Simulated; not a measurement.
# SrAl2: trial inputs, part 2 of 2

The task: vary one input for SrAl2 at random, run each variation, and where one fails, undo its changes one group at a time.

DFT PBE, scalar-relativistic, plane waves, PAW for the reference; the trials change it, as their inputs show. The steps go on from the part before.

These settings were drawn at random to show what each does; none of the numbers is a converged property of the crystal.

The input of step 2, to which the differences refer:

```yaml
crystal:
  lattice:
    - [0.0, 4.1287469659, 4.1287469659]
    - [4.1287469659, 0.0, 4.1287469659]
    - [4.1287469659, 4.1287469659, 0.0]
  atoms:
    - { symbol: Sr, position: [0.0, 0.0, 0.0] }
    - { symbol: Sr, position: [0.25, 0.25, 0.25] }
    - { symbol: Al, position: [0.625, 0.625, 0.625] }
    - { symbol: Al, position: [0.125, 0.625, 0.625] }
    - { symbol: Al, position: [0.625, 0.125, 0.625] }
    - { symbol: Al, position: [0.625, 0.625, 0.125] }
basis:
  ecutwfc: 420
kpoints:
  mp_grid: { grid: [6, 6, 6] }
hamiltonian:
  xc: pbe
scf:
  occupations: { method: gaussian, width: 0.1 }
output:
  forces: true
  stress: true
  eigenvalues: true
```

## Step 6: Trial 4

input.yaml reads:

```yaml
crystal:
  lattice:
    - [0.0, 4.1830788145, 4.1830788145]
    - [4.1830788145, 0.0, 4.1830788145]
    - [4.1830788145, 4.1830788145, 0.0]
  atoms:
    - { symbol: Sr, position: [0.0, 0.0, 0.0] }
    - { symbol: Sr, position: [0.25, 0.25, 0.25] }
    - { symbol: Al, position: [0.625, 0.625, 0.625] }
    - { symbol: Al, position: [0.125, 0.625, 0.625] }
    - { symbol: Al, position: [0.625, 0.125, 0.625] }
    - { symbol: Al, position: [0.625, 0.625, 0.125] }
basis:
  ecutrho_ratio: 8
  xc_grid: 1
kpoints:
  mp_grid: { grid: [1, 4, 2] }
hamiltonian:
  xc: pbe
scf:
  occupations: { method: tetrahedron_uncorrected }
  mixing: { algorithm: anderson }
  initial_density: { chi_scale: 0, normalization: atom }
  max_iter: 80
  convergence: { dr2_threshold: "1e-6 eV" }
output:
  forces: true
  stress: true
  eigenvalues: true
```

Launch:

```
$ dft run input.yaml --threads 1 --pin off --max-ram 1331MiB --backend cpu --events-out ev --progress --plain --runs-dir out
```

Output, shortened:

```text
Warning: crystal.symmetry: narrowed to the stabiliser of the k-point mesh — unitary ops 48 → 4; excluded 44 operations that carry a point of the 1×4×2 mesh (shift [0, 0, 0]) off the mesh (the run samples exactly the mesh kpoints.mp_grid names, as under crystal.symmetry.detect: false, and [...]
Warning: scf.convergence.dr2_threshold = 1e-6 eV is looser than this run's default, which is 1e-7 eV or tighter. The error in the forces grows as the threshold's square root, so leave the key out unless less accurate forces are enough
Warning: output.stress: scf.convergence.dr2_threshold = 1e-6 eV is looser than the 6e-10 eV advised for a printed stress (1e-10 eV for each atom of the cell: 6). What an SCF threshold leaves in a stress goes as its square root, and in the free energy as the threshold itself, and one [...]
Warning: RAYON_NUM_THREADS=1 ignored (pool sized by the plan → 1); use --threads N
band count auto-derived: 23 (N_el = 32.0; filled up to band 16; 22 by the electrons, moments and atoms)
[...]
Pseudopotentials: kind: paw
Pseudopotential: Sr, paw, valence charge 10, recommended cutoff 420 eV (normal), Sr.paw
Pseudopotential: Al, paw, valence charge 3, recommended cutoff 420 eV (normal), Al.paw
Functional definition: PBE
[...]
Symmetry: 4 space group operations
k-points: 6 of 8
[...]
SCF iter   1: F=—  HF=-9239.931678 eV  |F-HF|=—  |Δ(HF+E_count)|=         —  Δρ=1.71e-2  dr2=5.95e-1  ethr=3.10e-3  ⟨swp⟩=10.2  Hψ=945  notcnv=0
[...]
SCF iter   7: F=-9239.827549 eV  HF=-9239.827549 eV  |F-HF|=5.91e-8  |Δ(HF+E_count)|=   3.57e-7  Δρ=1.51e-5  dr2=3.29e-7  ethr=3.12e-9  ⟨swp⟩=9.0  Hψ=665  notcnv=0
[...]
SCF converged after 7 iterations
Stability not checked: this state was not tested for a lower state beside it, because the mixer in use, unlike msr1, does not test its closes by its own steps (another_mixer; see scf.mixing.algorithm and scf.lower_state_search)
Free energy (F): -9239.827549 eV
[...]
E sigma→0 (E₀):  -9239.827549 eV
Entropy (-TS):   -0.036286 eV (-6.048 meV/atom)
Fermi energy:    7.215539 eV
[...]
--- Forces (eV/Å), atoms counted from 1 ---
  atom   1  Sr    -0.32324683    -0.02696114     0.02696114
  atom   2  Sr     0.32324683     0.02696114    -0.02696114
  atom   3  Al     0.00000000     0.00000000     0.00000000
  atom   4  Al     0.00000000     0.00000000     0.00000000
  atom   5  Al     0.00000000     0.00000000     0.00000000
  atom   6  Al     0.00000000     0.00000000    -0.00000000
[...]
--- Stress (GPa, compression-positive) ---
       -3.899524      -0.329548       0.329548
       -0.329548      -0.334720       2.092506
        0.329548       2.092506      -0.334720
  P = ⅓ Tr σ = -1.5230 GPa (-15.230 kbar)
--- Band table (eV; the first three rows and the last of 6) ---
[... band rows left out ...]
[...]
```

Wall time 1.4 s (1 thread of an x86-64 CPU, shared host); peak memory 0.43 GiB.

The run converges in 7 SCF iterations on 6 irreducible k-points: energy 18.0 meV per atom above the reference, pressure -1.52 GPa, largest force 0.325 eV/Å, no gap on the mesh. It warns that the SCF threshold is loose for the forces; that the mesh lowers the symmetry; that the typed SCF threshold is loose for the stress.

## Step 7: Trial 5

input.yaml: that of step 2 with these lines changed.

```diff
@@ -16,6 +16,9 @@
   mp_grid: { grid: [6, 6, 6] }
+  band_path: { path: [[0, 0, 0], [0.5, 0, 0], [0.5, 0.5, 0.5]], npoints: 8 }
 hamiltonian:
   xc: pbe
+  dispersion: d3bj
 scf:
   occupations: { method: gaussian, width: 0.1 }
+  max_iter: 73
 output:
@@ -24 +27,2 @@
   eigenvalues: true
+relaxation: {}
```

Launch:

```
$ dft run input.yaml --threads 1 --pin off --max-ram 1331MiB --backend cpu --events-out ev --progress --plain --runs-dir out
```

Output:

```text
Error: YAML parse error: error: line 28 column 1: unknown field `relaxation`, expected one of crystal, accuracy, basis, kpoints, hamiltonian, magnetization, projection, total_charge, correlation, batch, efield, external_charges, scf, relax, neb, saddle, md, ramp, phonons, dielectric, real_time, elastic, magnetic_configurations, gw, evaluate, workflow, output, checkpoint, execution
  --> <input>:28:1
   |
26 |   stress: true
27 |   eigenvalues: true
28 | relaxation: {}
   | ^ unknown field `relaxation`, expected one of crystal, accuracy, basis, kpoints, hamiltonian, magnetization, projection, total_charge, correlation, batch, efield, external_charges, scf, relax, neb, saddle, md, ramp, phonons, dielectric, real_time, elastic, magnetic_configurations, gw, evaluate, workflow, output, checkpoint, execution
```

Wall time 0.01 s (1 thread, shared host); peak memory 0.05 GiB.

The program refuses the input.

## Step 8: Trial 5, without the unknown key

input.yaml: that of step 7 with these lines changed.

```diff
@@ -27,2 +27 @@
   eigenvalues: true
-relaxation: {}
```

Launch:

```
$ dft run input.yaml --threads 1 --pin off --max-ram 1331MiB --backend cpu --events-out ev --progress --plain --runs-dir out
```

Output, shortened:

```text
Warning: RAYON_NUM_THREADS=1 ignored (pool sized by the plan → 1); use --threads N
[...]
Pseudopotentials: kind: paw
Pseudopotential: Sr, paw, valence charge 10, recommended cutoff 420 eV (normal), Sr.paw
Pseudopotential: Al, paw, valence charge 3, recommended cutoff 420 eV (normal), Al.paw
Functional definition: PBE
[...]
Crystal: 6 atoms, lattice volume = 140.762 Å³
Basis set: ecut = 420 eV, 2733 PW (Γ), exchange–correlation on 80×80×80 points (8 copies of the dense FFT grid, shifted against one another)
Bands: 22, of which v1, the nominal top of the filled ones, is band 16 counted from 1 (15 counted from 0)
Symmetry: 48 space group operations
Space group: Fd-3m (ITA 227), of the structure as read, at distance tolerance 5.2e-5 Å
k-points: 16 of 216
[...]
SCF iter   1: F=—  HF=-9241.770569 eV  |F-HF|=—  |Δ(HF+E_count)|=         —  Δρ=1.27e-3  dr2=5.01e-3  ethr=1.77e-3  ⟨swp⟩=11.2  Hψ=2557  notcnv=0
[...]
SCF iter   6: F=-9241.768918 eV  HF=-9241.768918 eV  |F-HF|=1.59e-9  |Δ(HF+E_count)|=   1.06e-9  Δρ=2.17e-6  dr2=9.29e-9  ethr=3.13e-10  ⟨swp⟩=8.9  Hψ=1750  notcnv=0
[...]
NSCF: frozen V_eff on 17 k-points
SCF converged after 6 iterations
Free energy (F): -9241.768918 eV
[...]
E sigma→0 (E₀):  -9241.756097 eV
Entropy (-TS):   -0.025641 eV (-4.274 meV/atom)
Fermi energy:    7.603141 eV
[...]
--- Forces (eV/Å), atoms counted from 1 ---
  atom   1  Sr     0.00000000    -0.00000000     0.00000000
  atom   2  Sr     0.00000000    -0.00000000    -0.00000000
  atom   3  Al     0.00000000    -0.00000000    -0.00000000
  atom   4  Al     0.00000000    -0.00000000    -0.00000000
  atom   5  Al     0.00000000    -0.00000000     0.00000000
  atom   6  Al     0.00000000     0.00000000     0.00000000
[...]
--- Stress (GPa, compression-positive) ---
       -1.773124       0.000000       0.000000
       -0.000000      -1.773124       0.000000
       -0.000000      -0.000000      -1.773124
  P = ⅓ Tr σ = -1.7731 GPa (-17.731 kbar)
--- Band table (eV; the first three rows and the last of 16) ---
[... band rows left out ...]
[...]
```

Run time: 2.9 s. Hardware: 1 thread of an x86-64 CPU, shared host; peak memory 0.41 GiB.

The run converges in 6 SCF iterations on 16 irreducible k-points: pressure -1.77 GPa, no gap on the mesh.

## Step 9: Trial 6

input.yaml reads:

```yaml
crystal:
  lattice:
    - [0.0, 4.1287469659, 4.1287469659]
    - [4.1287469659, 0.0, 4.1287469659]
    - [4.1287469659, 4.1287469659, 0.0]
  atoms:
    - { symbol: Sr, position: [0.0, 0.0, 0.0] }
    - { symbol: Sr, position: [0.25, 0.25, 0.25] }
    - { symbol: Al, position: [0.625, 0.625, 0.625], spin: -1.0 }
    - { symbol: Al, position: [0.125, 0.625, 0.625] }
    - { symbol: Al, position: [0.625, 0.125, 0.625] }
    - { symbol: Al, position: [0.625, 0.625, 0.125] }
total_charge: 0.5
basis:
  ecutrho_ratio: 3
kpoints:
  mp_grid: { grid: [2, 2, 2], shift: [0.25, 0.25, 0.25] }
hamiltonian:
  xc: pw92
  dispersion: d4
scf:
  occupations: { method: gaussian, width: 0.1 }
  lower_state_search: "off"
  mixing:
    algorithm: anderson
    ndim: 3
    preconditioner: kerker
    globalisation: backtrack
  initial_density: { chi_scale: 0, normalization: atom }
  max_iter: 100
output:
  forces: true
  stress: true
  eigenvalues: true
  populations: true
magnetization:
  spin_polarized: true
```

Launch:

```
$ dft run input.yaml --threads 1 --pin off --max-ram 1331MiB --backend cpu --events-out ev --progress --plain --runs-dir out
```

Output, shortened:

```text
Warning: basis.ecutrho_ratio = 3 (ecutrho = 1260 eV) is below the records' recommended 1680 eV
Warning: the engine holds no damping parameters fitted to this dispersion correction and functional, so the run takes those fitted to pbe (hamiltonian.dispersion, under Limitations)
settings of this run that can trade accuracy for cost: basis.ecutrho_ratio < 4. Do not mix this run's numbers with those of runs without the same settings; the input reference describes each key
Warning: RAYON_NUM_THREADS=1 ignored (pool sized by the plan → 1); use --threads N
[...]
Pseudopotentials: kind: paw
Pseudopotential: Sr, paw, valence charge 10, recommended cutoff 420 eV (normal), Sr.paw
Pseudopotential: Al, paw, valence charge 3, recommended cutoff 420 eV (normal), Al.paw
Functional definition: SPW92
[...]
Crystal: 6 atoms, lattice volume = 140.762 Å³
Basis set: ecut = 420 eV, 2733 PW (Γ)
Bands: 23, of which v1, the nominal top of the filled ones, is band 16 counted from 1 (15 counted from 0)
Symmetry: 12 space group operations
Space group: R-3m (ITA 166), of the structure as read, at distance tolerance 5.2e-5 Å
[...]
WARN: the starting moments were not kept: the SCF closed with an absolute magnetisation of 1.6e-5 μB, where they sum to 1 μB in size (1 site). That is at most 0.1 of that sum. Measured as dr2_m measures the in/out step, that magnetisation stands 7.4e-12 eV from none, at or under the [...]
Free energy (F): -8947.050746 eV
[...]
E sigma→0 (E₀):  -8947.033249 eV
Entropy (-TS):   -0.034995 eV (-5.832 meV/atom)
Fermi energy:    7.671228 eV
[...]
--- Forces (eV/Å), atoms counted from 1 ---
  atom   1  Sr    -0.20449994    -0.20449994    -0.20449994
  atom   2  Sr     0.20449994     0.20449994     0.20449994
  atom   3  Al    -0.00000000    -0.00000000     0.00000000
  atom   4  Al     0.00000000     0.00000000    -0.00000000
  atom   5  Al     0.00000000     0.00000000     0.00000000
  atom   6  Al     0.00000000    -0.00000000    -0.00000000
[...]
--- Stress (GPa, compression-positive) ---
       -1.348699       1.518046       1.518046
        1.518046      -1.348699       1.518046
        1.518046       1.518046      -1.348699
  P = ⅓ Tr σ = -1.3487 GPa (-13.487 kbar)
--- Band table (eV; the first three rows and the last of 8) ---
[... band rows left out ...]
[...]
--- Löwdin populations: 6 sites ---
  site symbol       q [e]    m [muB]
     0     Sr      8.3243    -0.0000
     1     Sr      8.3243    -0.0000
     2     Al      3.6855    -0.0000
     3     Al      3.5133    -0.0000
     4     Al      3.5133    -0.0000
     5     Al      3.5133    -0.0000
  spilling = 0.019876 (of n_electrons = 31.500000)
settings of this run that can trade accuracy for cost: basis.ecutrho_ratio < 4. Do not mix this run's numbers with those of runs without the same settings; the input reference describes each key
```

Wall time 4.1 s (1 thread of an x86-64 CPU, shared host); peak memory 0.38 GiB.

The run converges in 19 SCF iterations on 4 irreducible k-points: pressure -1.35 GPa (with the neutralising background of the charged cell), largest force 0.354 eV/Å, no gap on the mesh, cell moment 0.00 μB. It warns that the density cutoff lies under the recommended one; that the dispersion damping parameters are borrowed; that the starting moments were lost; that the state wasn't tested for a lower one.

## Step 10: Summary of the trials

This closing draws on all 2 parts.

| trial | keys drawn | first outcome | set back | last run, energy against the reference (per atom) | its CPU time |
| --- | --- | --- | --- | --- | --- |
| 1 | the k-points, the mixing, the solver | converged | none | -85.7 meV | 2.8 s |
| 2 | the k-points | converged | none | -15.9 meV | 4.9 s |
| 3 | the dispersion correction, the wavefunction cutoff | converged | none | n/a | 1.8 s |
| 4 | the structure, the wavefunction cutoff, the SCF limits, the k-points, the mixing, the occupations, the density cutoff, the spin settings, the grid and accuracy keys | converged | none | 18.0 meV | 1.4 s |
| 5 | the dispersion correction, the task, an unknown key | refused | an unknown key | n/a | 2.9 s |
| 6 | the charge, the dispersion correction, the wavefunction cutoff, the SCF limits, the k-points, the mixing, the density cutoff, the spin settings, the functional | converged | none | n/a | 4.1 s |

Of the 6 drawn inputs in this table 5 converged at once. Energies (at zero smearing) are compared only where functional, U, dispersion, potentials, charge, fields and number of atoms are the reference's. The inputs are trials, many of them unsound on purpose. Their numbers show the effect of the settings and aren't properties of the material.
